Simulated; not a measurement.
What does this script print? It uses the program's Python interface.

`drho.py`
```python
import dft as az
import numpy as np

VECTORS = np.array([
    [0.0, 2.44455, 2.44455],
    [2.44455, 0.0, 2.44455],
    [2.44455, 2.44455, 0.0],
])
SITES = [
    ("Tc", (0.0, 0.0, 0.0)),
    ("N", (0.75, 0.75, 0.75)),
    ("N", (0.25, 0.25, 0.25)),
]


def crystal_on(cell):
    crystal = az.Crystal(lattice=az.Lattice.of(cell))
    for symbol, position in SITES:
        crystal = crystal.atom(symbol, position)
    return crystal

def solve(crystal):
    return (
        crystal.calculation()
        .functional("pbe", dispersion="d3bj")
        .occupations("fermi_dirac")
        .basis(550, grid_basis="typed")
        .kpoints(8, 8, 8)
        .density()
        .run(threads=1)
    )


whole = solve(crystal_on(VECTORS))
difference = whole.density().channels[0].density_e_per_ang3.copy()
binding = whole.report["free_energy_ev"]
for element in ["Tc", "N"]:
    part = az.Crystal(lattice=az.Lattice.of(VECTORS))
    for symbol, position in SITES:
        if symbol == element:
            part = part.atom(symbol, position)
    alone = solve(part)
    difference -= alone.density().channels[0].density_e_per_ang3
    binding -= alone.report["free_energy_ev"]
    print(f"{element} sublattice: {alone.report['n_electrons']:g} electrons, {alone.report['n_iterations']} iterations")

voxel = abs(np.linalg.det(VECTORS)) / difference.size
print(f"energy of the crystal less its unpolarised sublattices: {binding / len(SITES):.4f} eV/atom")
print(f"net charge of the difference {difference.sum() * voxel:.5f} e, charge moved {0.5 * np.abs(difference).sum() * voxel:.3f} e")
print(f"extremes {difference.min():.4f} and {difference.max():.4f} e/A^3")
for (symbol, position) in SITES:
    index = tuple(int(round(p * n)) % n for p, n in zip(position, difference.shape))
    print(f"  change of the pseudo-density at the grid point nearest {symbol}: {difference[index]:+.4f} e/A^3")
```

`python drho.py` gives:
```text
Tc sublattice: 15 electrons, 6 iterations
N sublattice: 10 electrons, 6 iterations
energy of the crystal less its unpolarised sublattices: -3.6582 eV/atom
net charge of the difference -0.00000 e, charge moved 0.707 e
extremes -0.2377 and 0.2337 e/A^3
  change of the pseudo-density at the grid point nearest Tc: +0.0003 e/A^3
  change of the pseudo-density at the grid point nearest N: -0.0303 e/A^3
  change of the pseudo-density at the grid point nearest N: -0.0303 e/A^3
```

Notes:
- These settings explore the input space; cutoff and mesh may be short of convergence.
- The run is spin-unpolarised.
- Dispersion corrections can be off by several per cent in the lattices of metals, and by several GPa in the pressure at a fixed cell.
- The mesh is modest for a metal, so energies can be off by several to tens of meV an atom and pressures by half a GPa or more; differences at equal mesh fare better.
- Densities and potentials on the grid are those of the valence electrons, and inside the cores they hang on the potentials used.
- This cell is a computed structure, which may not be the phase found in nature.
- Charge moved counts every rearrangement, bonding and polarisation too, and is no transfer between atoms; the bare sublattices are artificial references. Values near the nuclei depend on the potentials.
- It ran for 2.4 s on 1 thread of Arm Neoverse V2, with other jobs on the host, peak memory 0.34 GiB.

(Lines on the test bed's own set-up are left out of the output.)
